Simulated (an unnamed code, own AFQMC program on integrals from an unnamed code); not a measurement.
**ScB (singlet): quantum Monte Carlo beside coupled cluster, def2-TZVP**

How near does AFQMC come to the top of the ladder for ScB (singlet)?

Computed with the unnamed code, Gaussian basis, and an in-house AFQMC program on its integrals; all values are calculated. Level: def2-TZVP, frozen cores.

Plan: CCSD(T) on RHF; PBE (unrestricted); CCSDT(Q) on RHF; CCSD(T) on RHF; r2SCAN (unrestricted); CCSD(T) on RHF; PBE0 (unrestricted); B3LYP (unrestricted); wB97M-V (unrestricted); B2PLYP (unrestricted); Phaseless AFQMC, CISD trial on RHF; UHF; CCSD(T) on UHF; CCSDT(Q) on UHF; Phaseless AFQMC, CISD trial on UHF.

14 further runs of the same task are left out: 4 that didn't finish, 10 set aside as unsound or not needed.

**1. The geometry**

The geometry is a PBE0/def2-TZVP stationary point (not a proven minimum) of the parent state, kept for this charge and spin.

2 atoms, charge 0, spin multiplicity 1.

Atoms are counted from 1 here; the program's logs count them from 0.

Bond lengths: Sc1–B2 2.134 Å.

**2. CCSD(T) on RHF**

The input, in.yaml:

```yaml
crystal:
  periodic: [false, false, false]
  atoms:
    - {symbol: Sc, position_ang: [0.000000, 0.000000, 0.000000]}
    - {symbol: B, position_ang: [0.000000, 0.000000, 2.134400]}
basis:
  gaussian: {orbitals: def2-TZVP}
magnetization: {spin_polarized: false}
correlation: {method: ccsd_t, electrons: outside_noble_gas, hamiltonian_folder: ham}
```

Run with:

```sh
$ dft run in.yaml --threads 1 --pin off --events-out ev --progress --plain --max-ram 24576MiB --backend cuda --devices 0, --max-vram 18GiB
```

The log of the run, shortened:

```text
Functional definition: HF
  name "HF"
  cite "Fock, Z. Phys. 61, 126 (1930) doi:10.1007/BF01340294"
  parent pbe
[...]
635 factors; integrals over basis functions are off by at most 1.2e-3 eV
[...]
mean field -21338.99799428 eV, -784.1937121975 hartree, gradient 1.0e-5 eV, S^2 0.000000; 23 other end points of the search recorded, 0 dependent functions left out; unrestricted orbitals would lower it
[...]
determinant -21338.99799428 eV, -784.1937121975 hartree, with singles and doubles -21343.37001944 eV, -784.3543811584 hartree
determinant -21338.98113251 eV, -784.1930925387 hartree, with singles and doubles -21343.20346655 eV, -784.3482604527 hartree
determinant -21338.77293704 eV, -784.1854414966 hartree, with singles and doubles -21343.75278080 eV, -784.3684473793 hartree
determinant -21337.65246650 eV, -784.1442649637 hartree, with singles and doubles -21342.92181162 eV, -784.3379098251 hartree
determinant -21337.49489929 eV, -784.1384744754 hartree, with singles and doubles -21342.90104785 eV, -784.3371467705 hartree
determinant -21337.38540259 eV, -784.1344505459 hartree, with singles and doubles -21342.25554864 eV, -784.3134251121 hartree
determinant -21336.06510681 eV, -784.0859305711 hartree, with singles and doubles -21340.06771233 eV, -784.2330236107 hartree
determinant -21336.01575207 eV, -784.0841168178 hartree, with singles and doubles -21339.97390640 eV, -784.2295763063 hartree
determinant -21338.99799428 eV, -784.1937121975 hartree, with singles and doubles -21343.09975729 eV, -784.3444492077 hartree
determinant -21338.98113251 eV, -784.1930925387 hartree, with singles and doubles -21343.11579143 eV, -784.3450384515 hartree
determinant -21338.77293704 eV, -784.1854414966 hartree, with singles and doubles -21343.68710757 eV, -784.3660339326 hartree
[...]
unrestricted determinant -21341.19483366 eV, -784.2744445555 hartree, S^2 1.9564
10 core orbitals not correlated: weight in the atoms' cores, before any rotation towards them, 0.999 or more for the frozen orbitals, at most 0.001 for the correlated occupied ones
reference -21338.77293704 eV, -784.1854414966 hartree; 3, 3 occupied and 63, 63 virtual orbitals, 635 factors
second order -4.06772817 eV of doubles, -0.00000000 eV of singles
cycle   1  -4.91416753 eV  change    3.0e-6 eV  update   4.8e-6
perturbative correction -0.61821992 eV, -0.0227191631 hartree
Total energy: -21344.30532449 eV, -784.3887529854 hartree
```

It took 19 s on 1 × NVIDIA H100 80GB HBM3 with 1 thread of AMD EPYC 7R13 (Zen 3), shared host; peak host memory 1.7 GiB.

From the report: correlation -5.5324 eV; T1 0.151; largest double amplitude 0.28.

This run also writes the integrals to the folder ham.

**3. PBE (unrestricted)**

The input, in.yaml:

```yaml
crystal:
  periodic: [false, false, false]
  atoms:
    - {symbol: Sc, position_ang: [0.000000, 0.000000, 0.000000]}
    - {symbol: B, position_ang: [0.000000, 0.000000, 2.134400]}
basis:
  gaussian: {orbitals: def2-TZVP}
magnetization: {spin_polarized: true, initial_magnetization: 0}
hamiltonian: {xc: {name: PBE}}
output: {orbitals: {seedname: orbitals}}
```

Run with:

```sh
$ dft run in.yaml --threads 1 --pin off --events-out ev --progress --plain --max-ram 8192MiB --backend cpu
```

The log of the run, shortened:

```text
Functional definition: PBE
  name "PBE"
  cite "Perdew, Burke & Ernzerhof, Phys. Rev. Lett. 77, 3865 (1996) doi:10.1103/PhysRevLett.77.3865"
  parent pbe
[...]
617 factors; their error is unknown
[...]
mean field -21362.96679979 eV, -785.0745495532 hartree, gradient 2.9e-6 eV, S^2 1.869800; 17 other end points of the search recorded, 0 dependent functions left out
reference -21362.96683686 eV, -785.0745509158 hartree; 13, 13 occupied and 63, 63 virtual orbitals, 617 factors
Total energy: -21362.96683686 eV, -785.0745509158 hartree
```

It took 34 s on 1 thread of AMD EPYC 7R13 (Zen 3), shared host; peak memory 1.7 GiB.

From the report: ⟨S²⟩ of the determinant 1.870 (pure singlet: 0.00). The determinant is far from a pure spin state, so its energy mixes those of several spin states (harmless only where they are near-degenerate, as at dissociation).

**4. CCSDT(Q) on RHF**

The input, in.yaml:

```yaml
crystal:
  periodic: [false, false, false]
  atoms:
    - {symbol: Sc, position_ang: [0.000000, 0.000000, 0.000000]}
    - {symbol: B, position_ang: [0.000000, 0.000000, 2.134400]}
basis:
  gaussian: {orbitals: def2-TZVP}
magnetization: {spin_polarized: false}
correlation: {method: ccsdt_q, electrons: outside_noble_gas}
```

Run with:

```sh
$ dft run in.yaml --threads 1 --pin off --events-out ev --progress --plain --max-ram 24576MiB --backend cuda --devices 0, --max-vram 18GiB
```

The log of the run, shortened:

```text
Functional definition: HF
  name "HF"
  cite "Fock, Z. Phys. 61, 126 (1930) doi:10.1007/BF01340294"
  parent pbe
[...]
1127 factors; integrals over basis functions are off by at most 1.8e-7 eV
[...]
mean field -21338.99799536 eV, -784.1937122372 hartree, gradient 9.7e-6 eV, S^2 0.000000; 23 other end points of the search recorded, 0 dependent functions left out; unrestricted orbitals would lower it
[...]
determinant -21338.99799536 eV, -784.1937122372 hartree, with singles and doubles -21343.37085474 eV, -784.3544118553 hartree
determinant -21338.98113356 eV, -784.1930925776 hartree, with singles and doubles -21343.20425812 eV, -784.3482895426 hartree
determinant -21338.77293731 eV, -784.1854415064 hartree, with singles and doubles -21343.75295619 eV, -784.3684538245 hartree
[...]
determinant -21336.06510785 eV, -784.0859306091 hartree, with singles and doubles -21340.03820273 eV, -784.2319391528 hartree
determinant -21336.01575501 eV, -784.0841169256 hartree, with singles and doubles -21339.93826187 eV, -784.2282663941 hartree
determinant -21338.77293731 eV, -784.1854415064 hartree, with singles and doubles -21343.68710758 eV, -784.3660339327 hartree
[...]
unrestricted determinant -21341.19483628 eV, -784.2744446520 hartree, S^2 1.9564
10 core orbitals not correlated: weight in the atoms' cores, before any rotation towards them, 0.999 or more for the frozen orbitals, at most 0.001 for the correlated occupied ones
reference -21338.77293731 eV, -784.1854415064 hartree; 3, 3 occupied and 63, 63 virtual orbitals, 1127 factors
second order -4.06773248 eV of doubles, -0.00000000 eV of singles
cycle   1  -4.24741689 eV  change   -1.8e-1 eV  update   2.0e-1
[...]
cycle  47  -5.50682404 eV  change    2.9e-7 eV  update   2.5e-7
perturbative correction -0.15962189 eV, -0.0058659963 hartree
Total energy: -21344.43938324 eV, -784.3936795535 hartree
```

Run time: 36 s. Hardware: 1 × NVIDIA H100 80GB HBM3 with 1 thread of AMD EPYC 7R13 (Zen 3), shared host; peak host memory 1.7 GiB.

From the report: correlation -5.6664 eV; T1 0.141; largest double amplitude 0.40.

**5. CCSD(T) on RHF**

The input, in.yaml:

```yaml
crystal:
  periodic: [false, false, false]
  atoms:
    - {symbol: Sc, position_ang: [0.000000, 0.000000, 0.000000]}
    - {symbol: B, position_ang: [0.000000, 0.000000, 2.134400]}
basis:
  gaussian: {orbitals: def2-TZVPP}
magnetization: {spin_polarized: false}
correlation: {method: ccsd_t, electrons: outside_noble_gas}
```

The command is unchanged.

The log of the run, shortened:

```text
Functional definition: HF
  name "HF"
  cite "Fock, Z. Phys. 61, 126 (1930) doi:10.1007/BF01340294"
  parent pbe
[...]
630 factors; integrals over basis functions are off by at most 1.0e-3 eV
[...]
mean field -21339.01712055 eV, -784.1944150749 hartree, gradient 3.4e-6 eV, S^2 0.000000; 26 other end points of the search recorded, 0 dependent functions left out; unrestricted orbitals would lower it
[...]
determinant -21339.01712055 eV, -784.1944150749 hartree, with singles and doubles -21343.47938921 eV, -784.3584004236 hartree
determinant -21338.99693689 eV, -784.1936733390 hartree, with singles and doubles -21343.29031324 eV, -784.3514520099 hartree
determinant -21338.79973347 eV, -784.1864262470 hartree, with singles and doubles -21343.87615125 eV, -784.3729811597 hartree
[...]
determinant -21336.07117948 eV, -784.0861537374 hartree, with singles and doubles -21340.10835963 eV, -784.2345173715 hartree
determinant -21335.71442097 eV, -784.0730431039 hartree, with singles and doubles -21339.82275367 eV, -784.2240215460 hartree
determinant -21338.79973347 eV, -784.1864262470 hartree, with singles and doubles -21343.77751087 eV, -784.3693561923 hartree
unrestricted determinant -21341.23945555 eV, -784.2760843800 hartree, S^2 1.9579
10 core orbitals not correlated: weight in the atoms' cores, before any rotation towards them, 0.999 or more for the frozen orbitals, at most 0.001 for the correlated occupied ones
reference -21338.79973347 eV, -784.1864262470 hartree; 3, 3 occupied and 82, 82 virtual orbitals, 630 factors
second order -4.18289677 eV of doubles, -0.00000000 eV of singles
cycle   1  -4.97777955 eV  change   -1.3e-6 eV  update   6.3e-6
perturbative correction -0.63339262 eV, -0.0232767494 hartree
Total energy: -21344.41090563 eV, -784.3926330207 hartree
```

Wall time 49 s (1 × NVIDIA H100 80GB HBM3 with 1 thread of AMD EPYC 7R13 (Zen 3), shared host); peak host memory 1.7 GiB.

From the report: correlation -5.6112 eV; T1 0.149; largest double amplitude 0.27.

**6. r2SCAN (unrestricted)**

The input, in.yaml:

```yaml
crystal:
  periodic: [false, false, false]
  atoms:
    - {symbol: Sc, position_ang: [0.000000, 0.000000, 0.000000]}
    - {symbol: B, position_ang: [0.000000, 0.000000, 2.134400]}
basis:
  gaussian: {orbitals: def2-TZVP}
magnetization: {spin_polarized: true, initial_magnetization: 0}
hamiltonian: {xc: {name: r2SCAN}}
```

Run with:

```sh
$ dft run in.yaml --threads 1 --pin off --events-out ev --progress --plain --max-ram 8192MiB --backend cpu
```

The log of the run, shortened:

```text
Functional definition: r2SCAN
  name "r2SCAN"
  cite "Furness, Kaplan, Ning, Perdew & Sun, J. Phys. Chem. Lett. 11, 8208 (2020) doi:10.1021/acs.jpclett.0c02405"
  cite "Furness, Kaplan, Ning, Perdew & Sun, J. Phys. Chem. Lett. 11, 9248 (2020) doi:10.1021/acs.jpclett.0c03077"
  parent r2scan
[...]
617 factors; their error is unknown
[...]
mean field -21368.68281599 eV, -785.2846092743 hartree, gradient 1.6e-6 eV, S^2 2.035360; 24 other end points of the search recorded, 0 dependent functions left out
reference -21368.68283962 eV, -785.2846101427 hartree; 13, 13 occupied and 63, 63 virtual orbitals, 617 factors
Total energy: -21368.68283962 eV, -785.2846101427 hartree
```

It took 84 s on 1 thread of AMD EPYC 7R13 (Zen 3), shared host; peak memory 1.7 GiB.

From the report: ⟨S²⟩ of the determinant 2.035 (pure singlet: 0.00). The determinant is far from a pure spin state, so its energy mixes those of several spin states (harmless only where they are near-degenerate, as at dissociation).

**7. CCSD(T) on RHF**

The input, in.yaml:

```yaml
crystal:
  periodic: [false, false, false]
  atoms:
    - {symbol: Sc, position_ang: [0.000000, 0.000000, 0.000000]}
    - {symbol: B, position_ang: [0.000000, 0.000000, 2.134400]}
basis:
  gaussian: {orbitals: "def2-QZVPP.json"}
magnetization: {spin_polarized: false}
correlation: {method: ccsd_t, electrons: outside_noble_gas}
```

Run with:

```sh
$ dft run in.yaml --threads 1 --pin off --events-out ev --progress --plain --max-ram 24576MiB --backend cuda --devices 0, --max-vram 18GiB
```

The log of the run, shortened:

```text
Functional definition: HF
  name "HF"
  cite "Fock, Z. Phys. 61, 126 (1930) doi:10.1007/BF01340294"
  parent pbe
[...]
970 factors; integrals over basis functions are off by at most 9.6e-4 eV
[...]
mean field -21339.41904864 eV, -784.2091856599 hartree, gradient 3.2e-6 eV, S^2 0.000000; 24 other end points of the search recorded, 0 dependent functions left out; unrestricted orbitals would lower it
[...]
determinant -21339.41904864 eV, -784.2091856599 hartree, with singles and doubles -21344.04331303 eV, -784.3791242418 hartree
determinant -21339.40098925 eV, -784.2085219893 hartree, with singles and doubles -21343.86742871 eV, -784.3726606122 hartree
determinant -21339.20098757 eV, -784.2011720633 hartree, with singles and doubles -21344.42833634 eV, -784.3932735872 hartree
[...]
determinant -21336.18687784 eV, -784.0904055737 hartree, with singles and doubles -21340.56473639 eV, -784.2512889080 hartree
determinant -21339.41904864 eV, -784.2091856599 hartree, with singles and doubles -21343.68159383 eV, -784.3658313062 hartree
determinant -21339.20098757 eV, -784.2011720633 hartree, with singles and doubles -21344.29161408 eV, -784.3882491369 hartree
[...]
unrestricted determinant -21341.66442862 eV, -784.2917018522 hartree, S^2 1.9585
10 core orbitals not correlated: weight in the atoms' cores, before any rotation towards them, 0.999 or more for the frozen orbitals, at most 0.001 for the correlated occupied ones
reference -21339.20098757 eV, -784.2011720633 hartree; 3, 3 occupied and 137, 137 virtual orbitals, 970 factors
second order -4.36710269 eV of doubles, -0.00000000 eV of singles
cycle   1  -5.09062778 eV  change   -1.3e-6 eV  update   8.0e-6
[...]
cycle   3  -5.09062581 eV  change    1.0e-6 eV  update   7.4e-6
perturbative correction -0.65730149 eV, -0.0241553843 hartree
Total energy: -21344.94891487 eV, -784.4124044954 hartree
```

Wall time 30 s (1 × NVIDIA H100 80GB HBM3 with 1 thread of AMD EPYC 7R13 (Zen 3), shared host); peak host memory 1.7 GiB.

From the report: correlation -5.7479 eV; T1 0.151; largest double amplitude 0.26.

**8. PBE0 (unrestricted)**

The input, in.yaml:

```yaml
crystal:
  periodic: [false, false, false]
  atoms:
    - {symbol: Sc, position_ang: [0.000000, 0.000000, 0.000000]}
    - {symbol: B, position_ang: [0.000000, 0.000000, 2.134400]}
basis:
  gaussian: {orbitals: def2-TZVP}
magnetization: {spin_polarized: true, initial_magnetization: 0}
hamiltonian: {xc: {name: PBE0}}
output: {orbitals: {seedname: orbitals}}
```

Run with:

```sh
$ dft run in.yaml --threads 1 --pin off --events-out ev --progress --plain --max-ram 8192MiB --backend cpu
```

The log of the run, shortened:

```text
Functional definition: PBE0
  name "PBE0"
  cite "Adamo & Barone, J. Chem. Phys. 110, 6158 (1999) doi:10.1063/1.478522"
  cite "Perdew, Burke & Ernzerhof, Phys. Rev. Lett. 77, 3865 (1996) doi:10.1103/PhysRevLett.77.3865"
  parent pbe
[...]
722 factors; their error is unknown
[...]
mean field -21363.75616510 eV, -785.1035581933 hartree, gradient 6.6e-6 eV, S^2 1.882373; 24 other end points of the search recorded, 0 dependent functions left out
reference -21363.75619341 eV, -785.1035592339 hartree; 13, 13 occupied and 63, 63 virtual orbitals, 722 factors
Total energy: -21363.75619341 eV, -785.1035592339 hartree
```

It took 36 s on 1 thread of AMD EPYC 7R13 (Zen 3), shared host; peak memory 1.7 GiB.

From the report: ⟨S²⟩ of the determinant 1.882 (pure singlet: 0.00). The determinant is far from a pure spin state, so its energy mixes those of several spin states (harmless only where they are near-degenerate, as at dissociation).

**9. B3LYP (unrestricted)**

in.yaml: that of step 8 with these lines changed.

```diff
@@ -8,3 +8,2 @@
 magnetization: {spin_polarized: true, initial_magnetization: 0}
-hamiltonian: {xc: {name: PBE0}}
-output: {orbitals: {seedname: orbitals}}
+hamiltonian: {xc: {name: B3LYP}}
```

Same command.

The log of the run, shortened:

```text
Functional definition: B3LYP
  name "B3LYP"
  cite "Stephens, Devlin, Chabalowski & Frisch, J. Phys. Chem. 98, 11623 (1994) doi:10.1021/j100096a001"
  cite "Becke, Phys. Rev. A 38, 3098 (1988) doi:10.1103/PhysRevA.38.3098"
  cite "Lee, Yang & Parr, Phys. Rev. B 37, 785 (1988) doi:10.1103/PhysRevB.37.785"
  cite "Vosko, Wilk & Nusair, Can. J. Phys. 58, 1200 (1980) doi:10.1139/p80-159"
[...]
722 factors; their error is unknown
[...]
mean field -21370.50556098 eV, -785.3515939170 hartree, gradient 5.0e-6 eV, S^2 1.851855; 30 other end points of the search recorded, 0 dependent functions left out
reference -21370.50573848 eV, -785.3516004400 hartree; 13, 13 occupied and 63, 63 virtual orbitals, 722 factors
Total energy: -21370.50573848 eV, -785.3516004400 hartree
```

Run time: 61 s. Hardware: 1 thread of AMD EPYC 7R13 (Zen 3), shared host; peak memory 1.7 GiB.

From the report: ⟨S²⟩ of the determinant 1.852 (pure singlet: 0.00). The determinant is far from a pure spin state, so its energy mixes those of several spin states (harmless only where they are near-degenerate, as at dissociation).

**10. wB97M-V (unrestricted)**

in.yaml: that of step 9 with these lines changed.

```diff
@@ -8,2 +8,3 @@
 magnetization: {spin_polarized: true, initial_magnetization: 0}
-hamiltonian: {xc: {name: B3LYP}}
+hamiltonian: {xc: {name: wB97M-V}}
+output: {orbitals: {seedname: orbitals}}
```

The command is unchanged.

The log of the run, shortened:

```text
Functional definition: wB97M-V
  name "wB97M-V"
  cite "Mardirossian & Head-Gordon, J. Chem. Phys. 144, 214110 (2016) doi:10.1063/1.4952647"
  cite "Becke, J. Chem. Phys. 107, 8554 (1997) doi:10.1063/1.475007"
  cite "Vydrov & Van Voorhis, J. Chem. Phys. 133, 244103 (2010) doi:10.1063/1.3521275"
  # Of w^i u^j: cxij and so on, Table III.
[...]
  gx(w, u) = 1 - cx + cx01*u + cx10*w
  gss(w, u) = css00 + css04*u^4 + css10*w + css20*w^2 + css43*w^4*u^3
  gos(w, u) = cos00 + cos10*w + (cos20 + cos21*u)*w^2 + (cos60 + cos61*u)*w^6
[...]
      + integral(e_c_pw_mod_opposite_spin*gos(b97_w_opposite, b97_u_opposite)) + vv10(b, c)
686 factors; their error is unknown
144 factors; integrals over basis functions are off by at most 2.7e-5 eV
[...]
mean field -21367.97533264 eV, -785.2586097408 hartree, gradient 6.2e-6 eV, S^2 1.788780; 19 other end points of the search recorded, 0 dependent functions left out
reference -21367.97536790 eV, -785.2586110362 hartree; 13, 13 occupied and 63, 63 virtual orbitals, 686 factors
Total energy: -21367.97536790 eV, -785.2586110362 hartree
```

It took 1.8 min on 1 thread of AMD EPYC 7R13 (Zen 3), shared host; peak memory 1.7 GiB.

From the report: ⟨S²⟩ of the determinant 1.789 (pure singlet: 0.00). The determinant is far from a pure spin state, so its energy mixes those of several spin states (harmless only where they are near-degenerate, as at dissociation).

**11. B2PLYP (unrestricted)**

in.yaml: that of step 10 with these lines changed.

```diff
@@ -8,3 +8,3 @@
 magnetization: {spin_polarized: true, initial_magnetization: 0}
-hamiltonian: {xc: {name: wB97M-V}}
-output: {orbitals: {seedname: orbitals}}
+hamiltonian: {xc: {name: B2PLYP}}
+correlation: {electrons: outside_noble_gas}
```

The command is unchanged.

The log of the run, shortened:

```text
Functional definition: B2PLYP
  name "B2PLYP"
  cite "Grimme, J. Chem. Phys. 124, 034108 (2006) doi:10.1063/1.2148954"
  cite "Becke, Phys. Rev. A 38, 3098 (1988) doi:10.1103/PhysRevA.38.3098"
  cite "Lee, Yang & Parr, Phys. Rev. B 37, 785 (1988) doi:10.1103/PhysRevB.37.785"
[...]
635 factors; integrals over basis functions are off by at most 1.2e-3 eV
[...]
mean field -21361.61335522 eV, -785.0248113828 hartree, gradient 9.4e-7 eV, S^2 1.889173; 20 other end points of the search recorded, 0 dependent functions left out
10 core orbitals not correlated: weight in the atoms' cores, before any rotation towards them, 0.999 or more for the frozen orbitals, at most 0.001 for the correlated occupied ones
reference -21361.61346511 eV, -785.0248154211 hartree; 3, 3 occupied and 63, 63 virtual orbitals, 635 factors
second order -3.64029130 eV of doubles, -0.00000000 eV of singles
Total energy: -21362.59634376 eV, -785.0609355453 hartree
```

It took 35 s on 1 thread of AMD EPYC 7R13 (Zen 3), shared host; peak memory 1.7 GiB.

From the report: ⟨S²⟩ of the determinant 1.889 (pure singlet: 0.00). The determinant is far from a pure spin state, so its energy mixes those of several spin states (harmless only where they are near-degenerate, as at dissociation).

[end of part 1 of 2]
